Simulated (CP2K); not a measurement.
The system is HfTaN2.

```xyz
4
Lattice="5.4513 0.0000 0.0000 4.5281 3.0353 0.0000 4.5281 1.3773 2.7049" Properties=species:S:1:pos:R:3 pbc="T T T"
Ta    7.2538    2.2063    1.3524
Hf    0.0000    0.0000    0.0000
N    10.8764    3.3081    2.0279
N     3.6312    1.1045    0.6770
```

The cell comes from a database or a generator and needn't be the stable form of this composition.

| Property | Result |
| --- | --- |
| Program | CP2K 2026.2 |
| Task | single point |
| Functional | PBEsol |
| Potentials or basis | POTENTIAL_UZH Ta GTH-PBE-q13, Hf GTH-PBE-q12, N GTH-PBE-q5; TZVP-MOLOPT-PBE-GTH basis |
| Density cutoff | 6123 eV |
| k mesh | 10 × 10 × 10 |
| Occupations | fermi-dirac, width 0.05 eV |
| Spin | no spin polarisation |

On this cell: pressure -10.2 GPa; largest force 0.182 eV/Å; band gap on the k mesh none (metal or under the smearing width).

The same run follows on a disturbed copy (atoms moved at random, drawn with an rms of 0.05 Å):

```
Ta Hf N
1.0
     5.45134    0.00000    0.00000
     4.52812    3.03533    0.00000
     4.52812    1.37726    2.70488
Ta Hf N
1 1 2
Cartesian
  7.2612 2.2480 1.3529
  -0.0215 -0.0211 0.0194
  10.8976 3.3478 2.0346
  3.6355 1.1482 0.6787
```

Task: What does the disturbed cell give?

Result: The energy (extrapolated to zero smearing) moves by +6.0 meV/atom; pressure -9.8 GPa; largest force 0.680 eV/Å; band gap on the k mesh none (metal or under the smearing width).

Forces on the atoms (eV/Å):
```
Ta   0.028  0.076 -0.003
Hf   0.350  0.569 -0.127
N   -0.139 -0.184  0.032
N   -0.274 -0.474  0.090
```

Stress tensor (GPa, compression positive):
```
 -9.80   0.52  -0.07
  0.52  -9.48  -0.27
 -0.07  -0.27 -10.24
```

The forces don't sum to zero, so they hold noise of the program's grid.

Caveats: the potentials were made for another functional, which shifts forces and pressure; the basis of atomic orbitals isn't converged, which shifts pressures, moduli and gaps.

Cost: of two timed runs behind this (PBEsol single point; inputs of 4 atoms), the shorter took 2.7 min of wall time and the longer 3.7 min, on 3 MPI ranks of Arm Neoverse V1. Launch command: `OMP_NUM_THREADS=1 mpirun -n 3 cp2k.psmp -i hftan2_scf.inp -o hftan2_scf.out`. The hosts were shared with other jobs.
